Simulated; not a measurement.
# GaNH4 (singlet): PBE, r2SCAN, PBE0, B3LYP, wB97M-V, B2PLYP, RPA-PBE over vertical spin and charge gaps, cc-pVTZ

Aim: run GaNH4 (singlet) with these functionals over vertical spin and charge gaps, and hold them against the top wave-function level at the same points.

Computed with an electronic-structure code, Gaussian basis. Level: cc-pVTZ, all electrons in the functionals, frozen cores in the correlation of double hybrids and RPA.

The runs, in order: PBE, r2SCAN, PBE0, B3LYP, wB97M-V, B2PLYP, RPA-PBE, at charge 0, singlet; charge 0, triplet; charge 1, doublet.

6 further runs of the same task are left out: 3 for a known fault of the program, 3 set aside as unsound or not needed.

### 1 The geometry

The geometry is a PBE0/def2-TZVP stationary point (not a proven minimum). No spin-orbit coupling is included. The filled d shell of Ga may be among the frozen orbitals whatever the setting's name suggests; the logs give the count.

6 atoms, charge 0, spin multiplicity 1.

Atoms are counted from 1 here; the program's logs count them from 0.

Bond lengths: N1–Ga2 1.814 Å, N1–H3 1.006 Å, N1–H4 1.006 Å, Ga2–H5 1.561 Å, Ga2–H6 1.561 Å. Angles: Ga2–N1–H3 124.0°, Ga2–N1–H4 124.0°, H3–N1–H4 111.9°, N1–Ga2–H5 116.8°, N1–Ga2–H6 116.8°, H5–Ga2–H6 126.5°.

No dispersion term is added; wB97M-V holds VV10 nonlocal correlation. B3LYP takes the VWN-RPA correlation.

The geometry shown and the zero of energy belong to the point charge 0, singlet. The yardstick, UCCSDT(Q), and other wave-function levels (R restricted, U unrestricted, valence and pair active spaces) come from earlier runs.

### 2 PBE, charge 0, singlet

The input, in.yaml:

```yaml
crystal:
  periodic: [false, false, false]
  atoms:
    - {symbol: N, position_ang: [0.000000, 0.000000, 1.485666]}
    - {symbol: Ga, position_ang: [0.000000, 0.000000, -0.327885]}
    - {symbol: H, position_ang: [0.000000, 0.833308, 2.048783]}
    - {symbol: H, position_ang: [0.000000, -0.833308, 2.048783]}
    - {symbol: H, position_ang: [0.000000, 1.394263, -1.030956]}
    - {symbol: H, position_ang: [0.000000, -1.394263, -1.030956]}
basis:
  gaussian: {orbitals: cc-pVTZ}
hamiltonian: {xc: {name: PBE}}
output: {orbitals: {seedname: orbitals}}
```

On the command line:

```bash
dft run in.yaml --threads 2 --pin off --events-out ev --progress --plain --max-ram 24576MiB --backend cuda --devices 0, --max-vram 18GiB
```

The program printed:

```text
Functional definition: PBE
  name "PBE"
  cite "Perdew, Burke & Ernzerhof, Phys. Rev. Lett. 77, 3865 (1996) doi:10.1103/PhysRevLett.77.3865"
  parent pbe
  parameter kappa = 0.804
  parameter beta = 0.06672455060314922
  exchange = pbe_x(kappa = kappa, mu = beta*pi^2/3)
  correlation = pbe_c(beta = beta)
778 factors; their error is unknown
mean field evaluation 1: about -53913.8183 eV, gradient 7.9e1 eV
mean field evaluation 2: about -53854.9768 eV, gradient 1.4e2 eV
mean field evaluation 4: about -53924.7900 eV, gradient 1.1e1 eV
mean field evaluation 8: about -53924.9621 eV, gradient 1.7e-1 eV
mean field evaluation 16: about -53924.9622 eV, gradient 6.3e-5 eV
mean field -53924.96216637 eV, -1981.7058079619 hartree, gradient 6.3e-5 eV, S^2 0.000000; 0 other end points of the search recorded, 0 dependent functions left out
reference -53924.96220604 eV, -1981.7058094199 hartree; 21, 21 occupied and 108, 108 virtual orbitals, 778 factors
Total energy: -53924.96220604 eV, -1981.7058094199 hartree
```

It took 6.5 s on 1 × H100 (card shared with other runs) with 2 threads of AMD EPYC 7R13, shared host; peak host memory 0.76 GiB.

### 3 PBE, charge 0, triplet

in.yaml: that of step 2 with these lines changed.

```diff
@@ -11,2 +11,3 @@
   gaussian: {orbitals: cc-pVTZ}
+magnetization: {spin_polarized: true, initial_magnetization: 2}
 hamiltonian: {xc: {name: PBE}}
```

Same command.

The program printed, shortened:

```text
Functional definition: PBE
  name "PBE"
  cite "Perdew, Burke & Ernzerhof, Phys. Rev. Lett. 77, 3865 (1996) doi:10.1103/PhysRevLett.77.3865"
  parent pbe
[...]
778 factors; their error is unknown
[...]
mean field -53920.17803176 eV, -1981.5299942579 hartree, gradient 4.0e-5 eV, S^2 2.003146; 13 other end points of the search recorded, 0 dependent functions left out
reference -53920.17807537 eV, -1981.5299958604 hartree; 22, 20 occupied and 107, 109 virtual orbitals, 778 factors
Total energy: -53920.17807537 eV, -1981.5299958604 hartree
```

Run time: 13 s. Hardware: 1 × H100 (card shared with other runs) with 2 threads of AMD EPYC 7R13, shared host; peak host memory 0.79 GiB.

From the report: ⟨S²⟩ of the determinant 2.003 (pure triplet: 2.00).

From charge 0, singlet: +4.784 eV.

### 4 PBE, charge 1, doublet

in.yaml: that of step 3 with these lines changed.

```diff
@@ -11,3 +11,4 @@
   gaussian: {orbitals: cc-pVTZ}
-magnetization: {spin_polarized: true, initial_magnetization: 2}
+total_charge: 1
+magnetization: {spin_polarized: true, initial_magnetization: 1}
 hamiltonian: {xc: {name: PBE}}
```

Same command.

The program printed, shortened:

```text
Functional definition: PBE
  name "PBE"
  cite "Perdew, Burke & Ernzerhof, Phys. Rev. Lett. 77, 3865 (1996) doi:10.1103/PhysRevLett.77.3865"
  parent pbe
[...]
778 factors; their error is unknown
[...]
mean field -53915.19736248 eV, -1981.3469580376 hartree, gradient 5.5e-5 eV, S^2 0.755337; 12 other end points of the search recorded, 0 dependent functions left out
reference -53915.19740220 eV, -1981.3469594975 hartree; 21, 20 occupied and 108, 109 virtual orbitals, 778 factors
Total energy: -53915.19740220 eV, -1981.3469594975 hartree
```

Wall time 34 s (1 × H100 (card shared with other runs) with 2 threads of AMD EPYC 7R13, shared host); peak host memory 0.78 GiB.

From the report: ⟨S²⟩ of the determinant 0.755 (pure doublet: 0.75).

From charge 0, singlet: +9.765 eV.

### 5 r2SCAN, charge 0, singlet

in.yaml: that of step 4 with these lines changed.

```diff
@@ -11,5 +11,3 @@
   gaussian: {orbitals: cc-pVTZ}
-total_charge: 1
-magnetization: {spin_polarized: true, initial_magnetization: 1}
-hamiltonian: {xc: {name: PBE}}
-output: {orbitals: {seedname: orbitals}}
+hamiltonian: {xc: {name: r2SCAN}}
+output: {forces: true}
```

Same command.

The program printed, shortened:

```text
Functional definition: r2SCAN
  name "r2SCAN"
  cite "Furness, Kaplan, Ning, Perdew & Sun, J. Phys. Chem. Lett. 11, 8208 (2020) doi:10.1021/acs.jpclett.0c02405"
  cite "Furness, Kaplan, Ning, Perdew & Sun, J. Phys. Chem. Lett. 11, 9248 (2020) doi:10.1021/acs.jpclett.0c03077"
  parent r2scan
[...]
778 factors; their error is unknown
[...]
mean field -53933.79667862 eV, -1982.0304702988 hartree, gradient 1.2e-5 eV, S^2 0.000000; 0 other end points of the search recorded, 0 dependent functions left out
[...]
reference -53933.79669126 eV, -1982.0304707634 hartree; 21, 21 occupied and 108, 108 virtual orbitals, 778 factors
Total energy: -53933.79669126 eV, -1982.0304707634 hartree
Atom 0 at     0.000000     0.000000     1.485666 Å, force     0.000000    -0.000000    -0.175305 eV/Å
Atom 1 at     0.000000     0.000000    -0.327885 Å, force    -0.000000    -0.000000    -0.054788 eV/Å
Atom 2 at     0.000000     0.833308     2.048783 Å, force    -0.000000     0.005349     0.036386 eV/Å
Atom 3 at     0.000000    -0.833308     2.048783 Å, force     0.000000    -0.005349     0.036386 eV/Å
Atom 4 at     0.000000     1.394263    -1.030956 Å, force     0.000000    -0.112742     0.078660 eV/Å
Atom 5 at     0.000000    -1.394263    -1.030956 Å, force     0.000000     0.112742     0.078660 eV/Å
Dipole moment:     0.000000    -0.000000     0.235814 e Å
```

Wall time 6.5 s (1 × H100 (card shared with other runs) with 2 threads of AMD EPYC 7R13, shared host); peak host memory 0.76 GiB.

### 6 r2SCAN, charge 0, triplet

in.yaml: that of step 5 with these lines changed.

```diff
@@ -11,3 +11,3 @@
   gaussian: {orbitals: cc-pVTZ}
+magnetization: {spin_polarized: true, initial_magnetization: 2}
 hamiltonian: {xc: {name: r2SCAN}}
-output: {forces: true}
```

Same command.

The program printed, shortened:

```text
Functional definition: r2SCAN
  name "r2SCAN"
  cite "Furness, Kaplan, Ning, Perdew & Sun, J. Phys. Chem. Lett. 11, 8208 (2020) doi:10.1021/acs.jpclett.0c02405"
  cite "Furness, Kaplan, Ning, Perdew & Sun, J. Phys. Chem. Lett. 11, 9248 (2020) doi:10.1021/acs.jpclett.0c03077"
  parent r2scan
[...]
778 factors; their error is unknown
[...]
mean field -53929.06253139 eV, -1981.8564935971 hartree, gradient 1.9e-5 eV, S^2 2.011972; 16 other end points of the search recorded, 0 dependent functions left out
reference -53929.06254815 eV, -1981.8564942132 hartree; 22, 20 occupied and 107, 109 virtual orbitals, 778 factors
Total energy: -53929.06254815 eV, -1981.8564942132 hartree
```

Wall time 19 s (1 × H100 (card shared with other runs) with 2 threads of AMD EPYC 7R13, shared host); peak host memory 0.82 GiB.

From the report: ⟨S²⟩ of the determinant 2.012 (pure triplet: 2.00).

From charge 0, singlet: +4.734 eV.

### 7 r2SCAN, charge 1, doublet

in.yaml: that of step 6 with these lines changed.

```diff
@@ -11,3 +11,5 @@
   gaussian: {orbitals: cc-pVTZ}
-magnetization: {spin_polarized: true, initial_magnetization: 2}
+total_charge: 1
+magnetization: {spin_polarized: true, initial_magnetization: 1}
 hamiltonian: {xc: {name: r2SCAN}}
+output: {forces: true}
```

The command is unchanged.

The program printed, shortened:

```text
Functional definition: r2SCAN
  name "r2SCAN"
  cite "Furness, Kaplan, Ning, Perdew & Sun, J. Phys. Chem. Lett. 11, 8208 (2020) doi:10.1021/acs.jpclett.0c02405"
  cite "Furness, Kaplan, Ning, Perdew & Sun, J. Phys. Chem. Lett. 11, 9248 (2020) doi:10.1021/acs.jpclett.0c03077"
  parent r2scan
[...]
778 factors; their error is unknown
[...]
mean field -53924.10019808 eV, -1981.6741312117 hartree, gradient 2.4e-6 eV, S^2 0.755313; 4 other end points of the search recorded, 0 dependent functions left out
[...]
reference -53924.10021267 eV, -1981.6741317477 hartree; 21, 20 occupied and 108, 109 virtual orbitals, 778 factors
Total energy: -53924.10021267 eV, -1981.6741317477 hartree
Atom 0 at     0.000000     0.000000     1.485666 Å, force     0.000000    -0.000000     2.488676 eV/Å
Atom 1 at     0.000000     0.000000    -0.327885 Å, force    -0.000000     0.000000    -4.778443 eV/Å
Atom 2 at     0.000000     0.833308     2.048783 Å, force    -0.000000     0.625671     0.604076 eV/Å
Atom 3 at     0.000000    -0.833308     2.048783 Å, force     0.000000    -0.625671     0.604076 eV/Å
Atom 4 at     0.000000     1.394263    -1.030956 Å, force     0.000000    -0.192874     0.540807 eV/Å
Atom 5 at     0.000000    -1.394263    -1.030956 Å, force     0.000000     0.192874     0.540807 eV/Å
Dipole moment:     0.000000    -0.000000     1.049644 e Å
```

Run time: 9 s. Hardware: 1 × H100 (card shared with other runs) with 2 threads of AMD EPYC 7R13, shared host; peak host memory 0.81 GiB.

From the report: ⟨S²⟩ of the determinant 0.755 (pure doublet: 0.75).

From charge 0, singlet: +9.696 eV.

### 8 PBE0, charge 0, singlet

in.yaml: that of step 7 with these lines changed.

```diff
@@ -11,5 +11,3 @@
   gaussian: {orbitals: cc-pVTZ}
-total_charge: 1
-magnetization: {spin_polarized: true, initial_magnetization: 1}
-hamiltonian: {xc: {name: r2SCAN}}
-output: {forces: true}
+hamiltonian: {xc: {name: PBE0}}
+output: {forces: true, orbitals: {seedname: orbitals}}
```

Launched as before.

The program printed, shortened:

```text
Functional definition: PBE0
  name "PBE0"
  cite "Adamo & Barone, J. Chem. Phys. 110, 6158 (1999) doi:10.1063/1.478522"
  cite "Perdew, Burke & Ernzerhof, Phys. Rev. Lett. 77, 3865 (1996) doi:10.1103/PhysRevLett.77.3865"
  parent pbe
[...]
818 factors; their error is unknown
[...]
mean field -53926.23311687 eV, -1981.7525145315 hartree, gradient 3.3e-5 eV, S^2 0.000000; 0 other end points of the search recorded, 0 dependent functions left out
[...]
reference -53926.23314737 eV, -1981.7525156523 hartree; 21, 21 occupied and 108, 108 virtual orbitals, 818 factors
Total energy: -53926.23314737 eV, -1981.7525156523 hartree
Atom 0 at     0.000000     0.000000     1.485666 Å, force     0.000000     0.000000    -0.065592 eV/Å
Atom 1 at     0.000000     0.000000    -0.327885 Å, force     0.000000    -0.000000     0.044302 eV/Å
Atom 2 at     0.000000     0.833308     2.048783 Å, force    -0.000000    -0.032788    -0.000920 eV/Å
Atom 3 at     0.000000    -0.833308     2.048783 Å, force    -0.000000     0.032788    -0.000920 eV/Å
Atom 4 at     0.000000     1.394263    -1.030956 Å, force    -0.000000    -0.021687     0.011565 eV/Å
Atom 5 at     0.000000    -1.394263    -1.030956 Å, force    -0.000000     0.021687     0.011565 eV/Å
Dipole moment:     0.000000    -0.000000     0.216269 e Å
```

Wall time 2.6 s (1 × H100 (card shared with other runs) with 2 threads of AMD EPYC 7R13, shared host); peak host memory 0.8 GiB.

The fields below are evaluated on a grid from the run's orbitals.

Frontier orbitals at PBE0/cc-pVTZ, with the share of their density that lies nearest to each atom:

```tsv
orbital	energy (eV)	lies on
HOMO-1	-8.43	H5, H6 about 43 % each; Ga2 10 %
HOMO	-7.36	N1 72 %; H3, H4 about 10 % each; Ga2 7 %
LUMO	-0.72	Ga2 44 %; H5, H6 about 20 % each; N1 11 %
```

ELF in a plane through or near 6 of the atoms.

Values, 10 rows by 14 columns:
```
0.00 0.00 0.00 0.00 0.00 0.00 0.00 0.00 0.00 0.00 0.00 0.00 0.00 0.00
0.00 0.00 0.00 0.14 0.38 0.30 0.06 0.00 0.00 0.00 0.00 0.00 0.00 0.00
0.00 0.00 0.36 0.98 1.00 0.99 0.76 0.01 0.00 0.02 0.03 0.00 0.00 0.00
0.00 0.06 0.86 1.00 1.00 0.99 0.70 0.03 0.23 0.88 0.88 0.37 0.00 0.00
0.00 0.01 0.24 0.75 0.47 0.30 0.26 0.52 0.70 0.96 0.87 0.32 0.01 0.00
0.00 0.00 0.06 0.31 0.17 0.73 0.62 0.67 0.35 0.65 0.51 0.10 0.00 0.00
0.00 0.04 0.69 0.99 0.99 0.73 0.30 0.18 0.57 0.99 0.97 0.52 0.01 0.00
0.00 0.03 0.76 1.00 1.00 1.00 0.82 0.01 0.03 0.35 0.38 0.08 0.00 0.00
0.00 0.00 0.09 0.83 0.97 0.94 0.51 0.00 0.00 0.00 0.00 0.00 0.00 0.00
0.00 0.00 0.00 0.00 0.01 0.00 0.00 0.00 0.00 0.00 0.00 0.00 0.00 0.00
```
The map spans 8.3 Å across and 8.0 Å up, centred on the molecule. Atoms in the plane (x, y in Å): N1 (1.0, 0.0), Ga2 (-0.9, 0.0), H3 (1.5, 0.8), H4 (1.5, -0.8), H5 (-1.6, 1.4), H6 (-1.6, -1.4).

log10 of the density (e/Å³) in the same plane.

Values, 10 rows by 14 columns:
```
-4.0 -4.0 -4.0 -4.0 -3.8 -3.8 -4.0 -4.0 -4.0 -4.0 -4.0 -4.0 -4.0 -4.0
-4.0 -3.9 -3.3 -2.7 -2.5 -2.5 -2.8 -3.4 -3.8 -4.0 -4.0 -4.0 -4.0 -4.0
-4.0 -3.2 -2.5 -1.7 -1.3 -1.4 -1.8 -2.5 -2.7 -2.6 -2.8 -3.3 -4.0 -4.0
-3.7 -2.8 -1.9 -0.8  0.1 -0.3 -0.9 -1.5 -1.2 -0.9 -1.2 -2.0 -3.3 -4.0
-3.7 -2.8 -1.9 -0.9 -0.3  0.4  0.3 -0.3  0.2  0.3 -0.4 -1.5 -2.9 -4.0
-3.7 -2.9 -2.0 -1.0 -0.2  1.8  1.4  0.1  1.0  0.4 -0.5 -1.5 -2.9 -4.0
-3.7 -2.8 -1.9 -0.8 -0.1 -0.2 -0.6 -0.9 -0.5  0.0 -0.6 -1.7 -3.0 -4.0
-3.8 -3.0 -2.1 -1.1 -0.5 -0.7 -1.3 -2.0 -2.0 -1.8 -2.0 -2.6 -3.7 -4.0
-4.0 -3.5 -2.8 -2.1 -1.8 -1.8 -2.2 -2.9 -3.2 -3.2 -3.4 -3.8 -4.0 -4.0
-4.0 -4.0 -3.8 -3.3 -3.1 -3.2 -3.4 -3.9 -4.0 -4.0 -4.0 -4.0 -4.0 -4.0
```
The map spans 8.3 Å across and 8.0 Å up, centred on the molecule. Atoms in the plane (x, y in Å): N1 (1.0, 0.0), Ga2 (-0.9, 0.0), H3 (1.5, 0.8), H4 (1.5, -0.8), H5 (-1.6, 1.4), H6 (-1.6, -1.4).

On the surface of density 0.002 e/bohr³ the electrostatic potential runs from -0.70 V near N1 to 1.92 V near Ga2.

### 9 PBE0, charge 0, triplet

in.yaml: that of step 8 with these lines changed.

```diff
@@ -11,3 +11,4 @@
   gaussian: {orbitals: cc-pVTZ}
+magnetization: {spin_polarized: true, initial_magnetization: 2}
 hamiltonian: {xc: {name: PBE0}}
-output: {forces: true, orbitals: {seedname: orbitals}}
+output: {orbitals: {seedname: orbitals}}
```

Launched as before.

The program printed:

```text
Functional definition: PBE0
  name "PBE0"
  cite "Adamo & Barone, J. Chem. Phys. 110, 6158 (1999) doi:10.1063/1.478522"
  cite "Perdew, Burke & Ernzerhof, Phys. Rev. Lett. 77, 3865 (1996) doi:10.1103/PhysRevLett.77.3865"
  parent pbe
  parameter a = 0.25
  parameter kappa = 0.804
  parameter beta = 0.06672455060314922
  exchange = (1 - a)*pbe_x(kappa = kappa, mu = beta*pi^2/3) + a*exact_x
  correlation = pbe_c(beta = beta)
818 factors; their error is unknown
mean field evaluation 1: about -53912.6165 eV, gradient 4.5e1 eV
mean field evaluation 2: about -53867.5460 eV, gradient 8.6e1 eV
mean field evaluation 4: about -53918.5014 eV, gradient 2.1e1 eV
mean field evaluation 8: about -53921.1682 eV, gradient 3.2e-1 eV
mean field evaluation 16: about -53921.3664 eV, gradient 3.3e-5 eV
mean field evaluation 32: about -53920.4122 eV, gradient 2.7e-6 eV
mean field -53921.36640414 eV, -1981.5736661372 hartree, gradient 1.9e-6 eV, S^2 2.009832; 5 other end points of the search recorded, 0 dependent functions left out
reference -53921.36643706 eV, -1981.5736673469 hartree; 22, 20 occupied and 107, 109 virtual orbitals, 818 factors
Total energy: -53921.36643706 eV, -1981.5736673469 hartree
```

It took 4.9 s on 1 × H100 (card shared with other runs) with 2 threads of AMD EPYC 7R13, shared host; peak host memory 0.8 GiB.

From the report: ⟨S²⟩ of the determinant 2.010 (pure triplet: 2.00).

From charge 0, singlet: +4.867 eV.

### 10 PBE0, charge 1, doublet

in.yaml: that of step 9 with these lines changed.

```diff
@@ -11,4 +11,5 @@
   gaussian: {orbitals: cc-pVTZ}
-magnetization: {spin_polarized: true, initial_magnetization: 2}
+total_charge: 1
+magnetization: {spin_polarized: true, initial_magnetization: 1}
 hamiltonian: {xc: {name: PBE0}}
-output: {orbitals: {seedname: orbitals}}
+output: {forces: true, orbitals: {seedname: orbitals}}
```

The command is unchanged.

The program printed, shortened:

```text
Functional definition: PBE0
  name "PBE0"
  cite "Adamo & Barone, J. Chem. Phys. 110, 6158 (1999) doi:10.1063/1.478522"
  cite "Perdew, Burke & Ernzerhof, Phys. Rev. Lett. 77, 3865 (1996) doi:10.1103/PhysRevLett.77.3865"
  parent pbe
[...]
818 factors; their error is unknown
[...]
mean field -53916.53250811 eV, -1981.3960237346 hartree, gradient 2.7e-5 eV, S^2 0.753826; 3 other end points of the search recorded, 0 dependent functions left out
[...]
reference -53916.53253716 eV, -1981.3960248024 hartree; 21, 20 occupied and 108, 109 virtual orbitals, 818 factors
Total energy: -53916.53253716 eV, -1981.3960248024 hartree
Atom 0 at     0.000000     0.000000     1.485666 Å, force     0.000000     0.000000     2.611631 eV/Å
Atom 1 at     0.000000     0.000000    -0.327885 Å, force     0.000000    -0.000000    -4.766289 eV/Å
Atom 2 at     0.000000     0.833308     2.048783 Å, force    -0.000000     0.608433     0.586739 eV/Å
Atom 3 at     0.000000    -0.833308     2.048783 Å, force    -0.000000    -0.608433     0.586739 eV/Å
Atom 4 at     0.000000     1.394263    -1.030956 Å, force    -0.000000    -0.101786     0.490589 eV/Å
Atom 5 at     0.000000    -1.394263    -1.030956 Å, force    -0.000000     0.101786     0.490589 eV/Å
Dipole moment:     0.000000    -0.000000     1.047656 e Å
```

Wall time 9.5 s (1 × H100 (card shared with other runs) with 2 threads of AMD EPYC 7R13, shared host); peak host memory 0.8 GiB.

From the report: ⟨S²⟩ of the determinant 0.754 (pure doublet: 0.75).

From charge 0, singlet: +9.701 eV.

### 11 B3LYP, charge 0, singlet

in.yaml: that of step 10 with these lines changed.

```diff
@@ -11,5 +11,2 @@
   gaussian: {orbitals: cc-pVTZ}
-total_charge: 1
-magnetization: {spin_polarized: true, initial_magnetization: 1}
-hamiltonian: {xc: {name: PBE0}}
-output: {forces: true, orbitals: {seedname: orbitals}}
+hamiltonian: {xc: {name: B3LYP}}
```

Launched as before.

The program printed, shortened:

```text
Functional definition: B3LYP
  name "B3LYP"
  cite "Stephens, Devlin, Chabalowski & Frisch, J. Phys. Chem. 98, 11623 (1994) doi:10.1021/j100096a001"
  cite "Becke, Phys. Rev. A 38, 3098 (1988) doi:10.1103/PhysRevA.38.3098"
  cite "Lee, Yang & Parr, Phys. Rev. B 37, 785 (1988) doi:10.1103/PhysRevB.37.785"
  cite "Vosko, Wilk & Nusair, Can. J. Phys. 58, 1200 (1980) doi:10.1139/p80-159"
[...]
807 factors; their error is unknown
[...]
mean field -53936.55057424 eV, -1982.1316740962 hartree, gradient 5.7e-6 eV, S^2 0.000000; 0 other end points of the search recorded, 0 dependent functions left out
reference -53936.55080417 eV, -1982.1316825460 hartree; 21, 21 occupied and 108, 108 virtual orbitals, 807 factors
Total energy: -53936.55080417 eV, -1982.1316825460 hartree
```

Wall time 4.5 s (1 × H100 (card shared with other runs) with 2 threads of AMD EPYC 7R13, shared host); peak host memory 0.79 GiB.

### 12 B3LYP, charge 0, triplet

in.yaml: that of step 11 with these lines changed.

```diff
@@ -11,2 +11,3 @@
   gaussian: {orbitals: cc-pVTZ}
+magnetization: {spin_polarized: true, initial_magnetization: 2}
 hamiltonian: {xc: {name: B3LYP}}
```

Launched as before.

The program printed, shortened:

```text
Functional definition: B3LYP
  name "B3LYP"
  cite "Stephens, Devlin, Chabalowski & Frisch, J. Phys. Chem. 98, 11623 (1994) doi:10.1021/j100096a001"
  cite "Becke, Phys. Rev. A 38, 3098 (1988) doi:10.1103/PhysRevA.38.3098"
  cite "Lee, Yang & Parr, Phys. Rev. B 37, 785 (1988) doi:10.1103/PhysRevB.37.785"
  cite "Vosko, Wilk & Nusair, Can. J. Phys. 58, 1200 (1980) doi:10.1139/p80-159"
[...]
807 factors; their error is unknown
[...]
mean field -53931.55180544 eV, -1981.9479727312 hartree, gradient 1.8e-5 eV, S^2 2.005773; 13 other end points of the search recorded, 0 dependent functions left out
reference -53931.55203989 eV, -1981.9479813472 hartree; 22, 20 occupied and 107, 109 virtual orbitals, 807 factors
Total energy: -53931.55203989 eV, -1981.9479813472 hartree
```

Run time: 9.5 s. Hardware: 1 × H100 (card shared with other runs) with 2 threads of AMD EPYC 7R13, shared host; peak host memory 0.81 GiB.

From the report: ⟨S²⟩ of the determinant 2.006 (pure triplet: 2.00).

From charge 0, singlet: +4.999 eV.

### 13 B3LYP, charge 1, doublet

in.yaml: that of step 12 with these lines changed.

```diff
@@ -11,3 +11,4 @@
   gaussian: {orbitals: cc-pVTZ}
-magnetization: {spin_polarized: true, initial_magnetization: 2}
+total_charge: 1
+magnetization: {spin_polarized: true, initial_magnetization: 1}
 hamiltonian: {xc: {name: B3LYP}}
```

Same command.

The program printed, shortened:

```text
Functional definition: B3LYP
  name "B3LYP"
  cite "Stephens, Devlin, Chabalowski & Frisch, J. Phys. Chem. 98, 11623 (1994) doi:10.1021/j100096a001"
  cite "Becke, Phys. Rev. A 38, 3098 (1988) doi:10.1103/PhysRevA.38.3098"
  cite "Lee, Yang & Parr, Phys. Rev. B 37, 785 (1988) doi:10.1103/PhysRevB.37.785"
  cite "Vosko, Wilk & Nusair, Can. J. Phys. 58, 1200 (1980) doi:10.1139/p80-159"
[...]
807 factors; their error is unknown
[...]
mean field -53926.71521099 eV, -1981.7702311636 hartree, gradient 2.5e-6 eV, S^2 0.753201; 4 other end points of the search recorded, 0 dependent functions left out
reference -53926.71543099 eV, -1981.7702392482 hartree; 21, 20 occupied and 108, 109 virtual orbitals, 807 factors
Total energy: -53926.71543099 eV, -1981.7702392482 hartree
```

It took 16 s on 1 × H100 (card shared with other runs) with 2 threads of AMD EPYC 7R13, shared host; peak host memory 0.8 GiB.

From the report: ⟨S²⟩ of the determinant 0.753 (pure doublet: 0.75).

From charge 0, singlet: +9.835 eV.

(Continued in part 2 of 2.)
